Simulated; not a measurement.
# LiMgBN2: energy over the lattice constants a and c, part 2 of 2

A grid of calculations on LiMgBN₂ (I-4m2, No. 119; 5 atoms in the cell), to see where the energy is lowest and how it rises around there.

DFT PBE, scalar-relativistic, plane waves, PAW. The steps go on from the part before.

## (6) Point (3.542 Å, 9.957 Å)

input.yaml

```yaml
crystal:
  lattice:
    - [-1.771, 1.771, 4.9786]
    - [1.771, -1.771, 4.9786]
    - [1.771, 1.771, -4.9786]
  atoms:
    - { symbol: Li, position: [0.25, 0.75, 0.5] }
    - { symbol: Mg, position: [0.75, 0.25, 0.5] }
    - { symbol: B, position: [0.5, 0.5, 0.0] }
    - { symbol: "N", position: [0.6512564041, 0.6512564041, 0.0] }
    - { symbol: "N", position: [0.3487435959, 0.3487435959, 0.0] }
basis:
  ecutwfc: 520.0
kpoints:
  mp_grid: { grid: [8, 8, 8] }
hamiltonian:
  xc: pbe
scf:
  occupations: { method: gaussian, width: 0.05 }
output:
  forces: true
  stress: true
  eigenvalues: true
```

On the command line:

```sh
$ dft run input.yaml --threads 1 --pin off --max-ram 2048MiB --backend cpu --events-out ev --progress --plain --runs-dir out
```

The log of the run, cut to the lines that bear on the results:

```text
Warning: RAYON_NUM_THREADS=1 ignored (pool sized by the plan → 1); use --threads N
[...]
Pseudopotentials: kind: paw
Pseudopotential: Li, paw, valence charge 3, recommended cutoff 420 eV (normal), Li.paw
Pseudopotential: Mg, paw, valence charge 10, recommended cutoff 420 eV (normal), Mg.paw
Pseudopotential: B, paw, valence charge 3, recommended cutoff 420 eV (normal), B.paw
Pseudopotential: N, paw, valence charge 5, recommended cutoff 420 eV (normal), N.paw
Functional definition: PBE
[...]
Crystal: 5 atoms, lattice volume = 62.460 Å³
Basis set: ecut = 520 eV, 1695 PW (Γ), FFT grids on a1+a3, a2+a3, a3, exchange–correlation on 54×54×90 points (8 copies of the dense FFT grid, shifted against one another)
Bands: 18, of which v1, the nominal top of the filled ones, is band 13 counted from 1 (12 counted from 0)
Symmetry: 8 space group operations
[...]
SCF converged after 6 iterations
Free energy (F): -3055.666719 eV
[...]
E sigma→0 (E₀):  -3055.666719 eV
Fermi energy:    4.729694 eV
[...]
--- Forces (eV/Å), atoms counted from 1 ---
  atom   1  Li     0.00000000     0.00000000     0.00000000
  atom   2  Mg    -0.00000000     0.00000000    -0.00000000
  atom   3  B     -0.00000000     0.00000000     0.00000000
  atom   4  N      0.00000000     0.00000000    -5.71204454
  atom   5  N     -0.00000000     0.00000000     5.71204454
[...]
--- Stress (GPa, compression-positive) ---
       11.009607       0.000000      -0.000000
        0.000000      11.009607      -0.000000
       -0.000000       0.000000     -45.556455
  P = ⅓ Tr σ = -7.8457 GPa (-78.457 kbar)
--- Band table (eV; the first three rows and the last of 59) ---
  k-point 0: bands = ["-69.7239", "-40.1086", "-36.4844", "-36.4844", "-36.4836", "-10.5811", "-9.5540", "-2.0977", "0.6655", "1.9470", "1.9470", "2.2555", "2.2555", "6.0799", "8.9213", "9.8639", "9.8639"]
[...]
```

It took 29 s on 1 thread of Intel Xeon at 2.50GHz (Skylake/Cascade Lake), shared host; peak memory 0.42 GiB.

Energy on the map's scale: 281 meV/atom.

## (7) Grid point (4.075 Å, 7.824 Å)

Changes to input.yaml since step 6:

```diff
@@ -2,5 +2,5 @@
   lattice:
-    - [-1.771, 1.771, 4.9786]
-    - [1.771, -1.771, 4.9786]
-    - [1.771, 1.771, -4.9786]
+    - [-2.0376, 2.0376, 3.91175]
+    - [2.0376, -2.0376, 3.91175]
+    - [2.0376, 2.0376, -3.91175]
   atoms:
```

On the command line:

```sh
$ dft run input.yaml --threads 1 --pin off --max-ram 2048MiB --backend cpu --events-out ev --progress --plain --runs-dir out
```

The log of the run, cut to the lines that bear on the results:

```text
[...]
SCF converged after 6 iterations
Free energy (F): -3054.858505 eV
[...]
E sigma→0 (E₀):  -3054.858505 eV
Fermi energy:    4.479304 eV
[...]
--- Forces (eV/Å), atoms counted from 1 ---
  atom   1  Li     0.00000000    -0.00000000    -0.00000000
  atom   2  Mg    -0.00000000     0.00000000    -0.00000000
  atom   3  B     -0.00000000     0.00000000    -0.00000000
  atom   4  N      0.00000000     0.00000000    14.00258247
  atom   5  N     -0.00000000     0.00000000   -14.00258247
[...]
--- Stress (GPa, compression-positive) ---
       -8.704110       0.000000      -0.000000
        0.000000      -8.704110       0.000000
       -0.000000       0.000000      82.575930
  P = ⅓ Tr σ = 21.7226 GPa (217.226 kbar)
--- Band table (eV; the first three rows and the last of 59) ---
  k-point 0: bands = ["-70.8556", "-40.6841", "-37.7118", "-37.5620", "-37.5620", "-11.5839", "-10.6556", "-0.7740", "0.1894", "0.1894", "0.9087", "1.8475", "1.8475", "5.6298", "10.2690", "10.6890", "12.1988"]
[...]
```

Run time: 20 s. Hardware: 1 thread of Intel Xeon at 2.50GHz (Skylake/Cascade Lake), shared host; peak memory 0.44 GiB.

That is 442 meV/atom from the zero.

## (8) Grid point (3.542 Å, 8.535 Å)

Changes to input.yaml since step 7:

```diff
@@ -2,5 +2,5 @@
   lattice:
-    - [-2.0376, 2.0376, 3.91175]
-    - [2.0376, -2.0376, 3.91175]
-    - [2.0376, 2.0376, -3.91175]
+    - [-1.771, 1.771, 4.26735]
+    - [1.771, -1.771, 4.26735]
+    - [1.771, 1.771, -4.26735]
   atoms:
```

On the command line:

```sh
$ dft run input.yaml --threads 1 --pin off --max-ram 2048MiB --backend cpu --events-out ev --progress --plain --runs-dir out
```

The log of the run, cut to the lines that bear on the results:

```text
[...]
SCF converged after 6 iterations
Free energy (F): -3056.409713 eV
[...]
E sigma→0 (E₀):  -3056.409713 eV
Fermi energy:    6.145491 eV
[...]
--- Forces (eV/Å), atoms counted from 1 ---
  atom   1  Li     0.00000000     0.00000000    -0.00000000
  atom   2  Mg    -0.00000000     0.00000000     0.00000000
  atom   3  B     -0.00000000     0.00000000     0.00000000
  atom   4  N      0.00000000     0.00000000     1.60349630
  atom   5  N     -0.00000000     0.00000000    -1.60349630
[...]
--- Stress (GPa, compression-positive) ---
       19.312683       0.000000      -0.000000
        0.000000      19.312683       0.000000
       -0.000000       0.000000      33.298330
  P = ⅓ Tr σ = 23.9746 GPa (239.746 kbar)
--- Band table (eV; the first three rows and the last of 59) ---
  k-point 0: bands = ["-68.1443", "-38.5400", "-34.9518", "-34.8869", "-34.8869", "-10.3265", "-9.1299", "-0.4903", "1.9218", "2.2784", "2.2784", "3.0110", "3.0110", "7.7224", "10.9844", "13.3114", "13.3114"]
[...]
```

It took 18 s on 1 thread of Intel Xeon at 2.50GHz (Skylake/Cascade Lake), shared host; peak memory 0.42 GiB.

On the map this point reads 132 meV/atom.

## (9) The run at (3.542 Å, 7.824 Å)

Changes to input.yaml since step 8:

```diff
@@ -2,5 +2,5 @@
   lattice:
-    - [-1.771, 1.771, 4.26735]
-    - [1.771, -1.771, 4.26735]
-    - [1.771, 1.771, -4.26735]
+    - [-1.771, 1.771, 3.91175]
+    - [1.771, -1.771, 3.91175]
+    - [1.771, 1.771, -3.91175]
   atoms:
```

On the command line:

```sh
$ dft run input.yaml --threads 1 --pin off --max-ram 2048MiB --backend cpu --events-out ev --progress --plain --runs-dir out
```

The log of the run, cut to the lines that bear on the results:

```text
[...]
SCF converged after 6 iterations
Free energy (F): -3054.397030 eV
[...]
E sigma→0 (E₀):  -3054.397030 eV
Fermi energy:    7.017258 eV
[...]
--- Forces (eV/Å), atoms counted from 1 ---
  atom   1  Li     0.00000000     0.00000000     0.00000000
  atom   2  Mg    -0.00000000     0.00000000     0.00000000
  atom   3  B     -0.00000000     0.00000000    -0.00000000
  atom   4  N      0.00000000     0.00000000    11.28333345
  atom   5  N     -0.00000000     0.00000000   -11.28333345
[...]
--- Stress (GPa, compression-positive) ---
       25.755144       0.000000      -0.000000
        0.000000      25.755144       0.000000
       -0.000000       0.000000     118.711162
  P = ⅓ Tr σ = 56.7405 GPa (567.405 kbar)
--- Band table (eV; the first three rows and the last of 59) ---
  k-point 0: bands = ["-67.2653", "-37.6749", "-34.0984", "-33.9988", "-33.9988", "-10.0438", "-8.8126", "0.6134", "2.3860", "2.3860", "2.7687", "3.5942", "3.5942", "8.6480", "12.4985", "14.3139", "15.3409"]
[...]
```

Wall time 16 s (1 thread of Intel Xeon at 2.50GHz (Skylake/Cascade Lake), shared host); peak memory 0.41 GiB.

That is 534 meV/atom from the zero.

## (10) The run at (3.720 Å, 8.179 Å)

Changes to input.yaml since step 9:

```diff
@@ -2,5 +2,5 @@
   lattice:
-    - [-1.771, 1.771, 3.91175]
-    - [1.771, -1.771, 3.91175]
-    - [1.771, 1.771, -3.91175]
+    - [-1.85985, 1.85985, 4.08955]
+    - [1.85985, -1.85985, 4.08955]
+    - [1.85985, 1.85985, -4.08955]
   atoms:
```

On the command line:

```sh
$ dft run input.yaml --threads 1 --pin off --max-ram 2048MiB --backend cpu --events-out ev --progress --plain --runs-dir out
```

The log of the run, cut to the lines that bear on the results:

```text
Warning: RAYON_NUM_THREADS=1 ignored (pool sized by the plan → 1); use --threads N
[...]
Pseudopotentials: kind: paw
Pseudopotential: Li, paw, valence charge 3, recommended cutoff 420 eV (normal), Li.paw
Pseudopotential: Mg, paw, valence charge 10, recommended cutoff 420 eV (normal), Mg.paw
Pseudopotential: B, paw, valence charge 3, recommended cutoff 420 eV (normal), B.paw
Pseudopotential: N, paw, valence charge 5, recommended cutoff 420 eV (normal), N.paw
Functional definition: PBE
[...]
Crystal: 5 atoms, lattice volume = 56.584 Å³
Basis set: ecut = 520 eV, 1531 PW (Γ), exchange–correlation on 80×80×80 points (8 copies of the dense FFT grid, shifted against one another)
Bands: 18, of which v1, the nominal top of the filled ones, is band 13 counted from 1 (12 counted from 0)
Symmetry: 8 space group operations
Space group: I-4m2 (ITA 119), of the structure as read, at distance tolerance 3.8e-5 Å
[...]
SCF converged after 6 iterations
Free energy (F): -3056.171361 eV
[...]
E sigma→0 (E₀):  -3056.171361 eV
Fermi energy:    5.622626 eV
[...]
--- Forces (eV/Å), atoms counted from 1 ---
  atom   1  Li     0.00000000    -0.00000000     0.00000000
  atom   2  Mg    -0.00000000     0.00000000     0.00000000
  atom   3  B     -0.00000000     0.00000000     0.00000000
  atom   4  N      0.00000000     0.00000000     6.85044650
  atom   5  N     -0.00000000     0.00000000    -6.85044650
[...]
--- Stress (GPa, compression-positive) ---
        7.480679       0.000000      -0.000000
        0.000000       7.480679       0.000000
       -0.000000      -0.000000      59.991234
  P = ⅓ Tr σ = 24.9842 GPa (249.842 kbar)
--- Band table (eV; the first three rows and the last of 59) ---
  k-point 0: bands = ["-68.9658", "-39.1451", "-35.7975", "-35.6915", "-35.6915", "-10.7796", "-9.6655", "-0.4806", "1.4957", "1.4957", "1.6368", "2.5921", "2.5921", "7.0656", "10.9026", "12.6304", "13.2512"]
[...]
```

Run time: 18 s. Hardware: 1 thread of Intel Xeon at 2.50GHz (Skylake/Cascade Lake), shared host; peak memory 0.43 GiB.

That is 180 meV/atom from the zero.

## (11) Grid point (3.809 Å, 7.824 Å)

Changes to input.yaml since step 10:

```diff
@@ -2,5 +2,5 @@
   lattice:
-    - [-1.85985, 1.85985, 4.08955]
-    - [1.85985, -1.85985, 4.08955]
-    - [1.85985, 1.85985, -4.08955]
+    - [-1.9043053933, 1.9043053933, 3.91175]
+    - [1.9043053933, -1.9043053933, 3.91175]
+    - [1.9043053933, 1.9043053933, -3.91175]
   atoms:
```

On the command line:

```sh
$ dft run input.yaml --threads 1 --pin off --max-ram 2048MiB --backend cpu --events-out ev --progress --plain --runs-dir out
```

The log of the run, cut to the lines that bear on the results:

```text
Warning: RAYON_NUM_THREADS=1 ignored (pool sized by the plan → 1); use --threads N
[...]
Pseudopotentials: kind: paw
Pseudopotential: Li, paw, valence charge 3, recommended cutoff 420 eV (normal), Li.paw
Pseudopotential: Mg, paw, valence charge 10, recommended cutoff 420 eV (normal), Mg.paw
Pseudopotential: B, paw, valence charge 3, recommended cutoff 420 eV (normal), B.paw
Pseudopotential: N, paw, valence charge 5, recommended cutoff 420 eV (normal), N.paw
Functional definition: PBE
[...]
Crystal: 5 atoms, lattice volume = 56.742 Å³
Basis set: ecut = 520 eV, 1527 PW (Γ), exchange–correlation on 72×72×72 points (8 copies of the dense FFT grid, shifted against one another)
Bands: 18, of which v1, the nominal top of the filled ones, is band 13 counted from 1 (12 counted from 0)
Symmetry: 8 space group operations
Space group: I-4m2 (ITA 119), of the structure as read, at distance tolerance 3.8e-5 Å
[...]
SCF converged after 6 iterations
Free energy (F): -3055.032817 eV
[...]
E sigma→0 (E₀):  -3055.032817 eV
Fermi energy:    5.621163 eV
[...]
--- Forces (eV/Å), atoms counted from 1 ---
  atom   1  Li     0.00000000     0.00000000    -0.00000000
  atom   2  Mg     0.00000000     0.00000000     0.00000000
  atom   3  B      0.00000000     0.00000000     0.00000000
  atom   4  N     -0.00000000     0.00000000    12.98031696
  atom   5  N      0.00000000    -0.00000000   -12.98031696
[...]
--- Stress (GPa, compression-positive) ---
        3.335021      -0.000000      -0.000000
       -0.000000       3.335021      -0.000000
       -0.000000      -0.000000      97.286031
  P = ⅓ Tr σ = 34.6520 GPa (346.520 kbar)
--- Band table (eV; the first three rows and the last of 59) ---
  k-point 0: bands = ["-69.1624", "-39.2522", "-36.0108", "-35.8781", "-35.8781", "-10.9044", "-9.8385", "-0.1713", "1.1471", "1.1471", "1.7306", "2.5912", "2.5912", "7.0085", "11.3500", "12.2527", "13.6502"]
[...]
```

Run time: 15 s. Hardware: 1 thread of Intel Xeon at 2.50GHz (Skylake/Cascade Lake), shared host; peak memory 0.42 GiB.

On the map this point reads 407 meV/atom.

## (12) Point (3.986 Å, 7.824 Å)

Changes to input.yaml since step 11:

```diff
@@ -2,5 +2,5 @@
   lattice:
-    - [-1.9043053933, 1.9043053933, 3.91175]
-    - [1.9043053933, -1.9043053933, 3.91175]
-    - [1.9043053933, 1.9043053933, -3.91175]
+    - [-1.99315, 1.99315, 3.91175]
+    - [1.99315, -1.99315, 3.91175]
+    - [1.99315, 1.99315, -3.91175]
   atoms:
```

On the command line:

```sh
$ dft run input.yaml --threads 1 --pin off --max-ram 2048MiB --backend cpu --events-out ev --progress --plain --runs-dir out
```

The log of the run, cut to the lines that bear on the results:

```text
Warning: RAYON_NUM_THREADS=1 ignored (pool sized by the plan → 1); use --threads N
[...]
Pseudopotentials: kind: paw
Pseudopotential: Li, paw, valence charge 3, recommended cutoff 420 eV (normal), Li.paw
Pseudopotential: Mg, paw, valence charge 10, recommended cutoff 420 eV (normal), Mg.paw
Pseudopotential: B, paw, valence charge 3, recommended cutoff 420 eV (normal), B.paw
Pseudopotential: N, paw, valence charge 5, recommended cutoff 420 eV (normal), N.paw
Functional definition: PBE
[...]
Crystal: 5 atoms, lattice volume = 62.160 Å³
Basis set: ecut = 520 eV, 1671 PW (Γ), exchange–correlation on 72×72×72 points (8 copies of the dense FFT grid, shifted against one another)
Bands: 18, of which v1, the nominal top of the filled ones, is band 13 counted from 1 (12 counted from 0)
Symmetry: 8 space group operations
Space group: I-4m2 (ITA 119), of the structure as read, at distance tolerance 4.0e-5 Å
[...]
SCF converged after 6 iterations
Free energy (F): -3054.984120 eV
[...]
E sigma→0 (E₀):  -3054.984120 eV
Fermi energy:    4.836996 eV
[...]
--- Forces (eV/Å), atoms counted from 1 ---
  atom   1  Li     0.00000000     0.00000000     0.00000000
  atom   2  Mg    -0.00000000     0.00000000     0.00000000
  atom   3  B     -0.00000000     0.00000000     0.00000000
  atom   4  N      0.00000000     0.00000000    13.71788225
  atom   5  N     -0.00000000     0.00000000   -13.71788225
[...]
--- Stress (GPa, compression-positive) ---
       -5.521962       0.000000      -0.000000
        0.000000      -5.521962      -0.000000
       -0.000000       0.000000      86.934193
  P = ⅓ Tr σ = 25.2968 GPa (252.968 kbar)
--- Band table (eV; the first three rows and the last of 59) ---
  k-point 0: bands = ["-70.3126", "-40.2218", "-37.1669", "-37.0214", "-37.0214", "-11.3738", "-10.4028", "-0.5897", "0.4825", "0.4825", "1.1623", "2.0719", "2.0719", "6.0666", "10.6579", "11.1292", "12.6603"]
[...]
```

It took 20 s on 1 thread of Intel Xeon at 2.50GHz (Skylake/Cascade Lake), shared host; peak memory 0.43 GiB.

On the map this point reads 417 meV/atom.

## (13) The run at (3.809 Å, 8.535 Å)

Changes to input.yaml since step 12:

```diff
@@ -2,5 +2,5 @@
   lattice:
-    - [-1.99315, 1.99315, 3.91175]
-    - [1.99315, -1.99315, 3.91175]
-    - [1.99315, 1.99315, -3.91175]
+    - [-1.9043053933, 1.9043053933, 4.26735]
+    - [1.9043053933, -1.9043053933, 4.26735]
+    - [1.9043053933, 1.9043053933, -4.26735]
   atoms:
```

On the command line:

```sh
$ dft run input.yaml --threads 1 --pin off --max-ram 2048MiB --backend cpu --events-out ev --progress --plain --runs-dir out
```

The log of the run, cut to the lines that bear on the results:

```text
[...]
SCF converged after 6 iterations
Free energy (F): -3056.883740 eV
[...]
E sigma→0 (E₀):  -3056.883740 eV
Fermi energy:    4.821636 eV
[...]
--- Forces (eV/Å), atoms counted from 1 ---
  atom   1  Li     0.00000000     0.00000000    -0.00000000
  atom   2  Mg    -0.00000000     0.00000000     0.00000000
  atom   3  B     -0.00000000     0.00000000     0.00000000
  atom   4  N      0.00000000     0.00000000     3.07521811
  atom   5  N     -0.00000000     0.00000000    -3.07521811
[...]
--- Stress (GPa, compression-positive) ---
        0.924297       0.000000      -0.000000
        0.000000       0.924297       0.000000
       -0.000000       0.000000      24.173442
  P = ⅓ Tr σ = 8.6740 GPa (86.740 kbar)
--- Band table (eV; the first three rows and the last of 59) ---
  k-point 0: bands = ["-69.9408", "-40.0094", "-36.7650", "-36.6668", "-36.6668", "-11.1245", "-10.0718", "-1.1829", "0.9724", "1.0943", "1.0943", "2.0358", "2.0358", "6.1613", "9.8521", "11.7778", "11.8771"]
[...]
```

Run time: 18 s. Hardware: 1 thread of Intel Xeon at 2.50GHz (Skylake/Cascade Lake), shared host; peak memory 0.43 GiB.

That is 37 meV/atom from the zero.

## (14) All points together

49 points were computed. Energies in meV/atom, from the relaxed crystal:

```
lattice constant c (Å) ↓, lattice constant a (and b) (Å) →  3.542  3.631  3.720  3.809  3.897  3.986  4.075
                                                     9.957    281    248    233    233    247    272    306
                                                     9.602    170    133    115    113    125    149    182
                                                     9.246     99     57     36     31     41     63     95
                                                     8.890     81     34      8      0      7     27     58
                                                     8.535    132     79     49     37     41     59     88
                                                     8.179    274    215    180    164    165    180    207
                                                     7.824    534    469    428    407    405    417    442
```

The largest force on an atom (eV/Å) at each point:

```csv
"lattice constant c (Å) ↓, lattice constant a (and b) (Å) →",3.542,3.631,3.720,3.809,3.897,3.986,4.075
9.957,5.7,5.3,5.0,4.7,4.4,4.2,4.1
9.602,4.8,4.4,4.0,3.7,3.4,3.2,3.0
9.246,3.4,3.0,2.5,2.2,1.9,1.7,1.5
8.890,1.4,0.8,0.4,0.0,0.3,0.6,0.8
8.535,1.6,2.2,2.7,3.1,3.4,3.7,4.0
8.179,5.7,6.3,6.8,7.3,7.7,8.0,8.2
7.824,11.3,11.9,12.5,13.0,13.4,13.7,14.0
```

## (15) What came out

What follows sums up all 2 parts. Changes of volume or cell count from the first structure of part 1.

```
                       quantity                                                                             value
    relaxed cell (conventional)         a = 3.809 Å, b = 3.809 Å, c = 8.890 Å, α = 90.00°, β = 90.00°, γ = 90.00°
           space group (0.01 Å)                                                                   I-4m2 (No. 119)
                         volume                                                                     12.90 Å³/atom
                   lowest point                                                    (3.809 Å, 8.890 Å), 0 meV/atom
         highest computed point                                 (3.542 Å, 7.824 Å), 534 meV/atom above the lowest
largest force on an atom (eV/Å)  0.0 at (3.809 Å, 8.890 Å) to 14.0 at (4.075 Å, 7.824 Å); 0.0 at the lowest point
            time for all points                                                   16 min on 1 thread, shared host
```

**Reading.** The relaxed volume is 0.5 % smaller than at the start. The lowest computed point is at (3.809 Å, 8.890 Å), which is the relaxed crystal itself. No other kind of well shows on this grid. The highest computed point, (3.542 Å, 7.824 Å), lies 534 meV/atom above the lowest. Round the minimum the two coordinates are nearly uncoupled. With the other coordinates free, the energies away from the reference would be the same or lower.
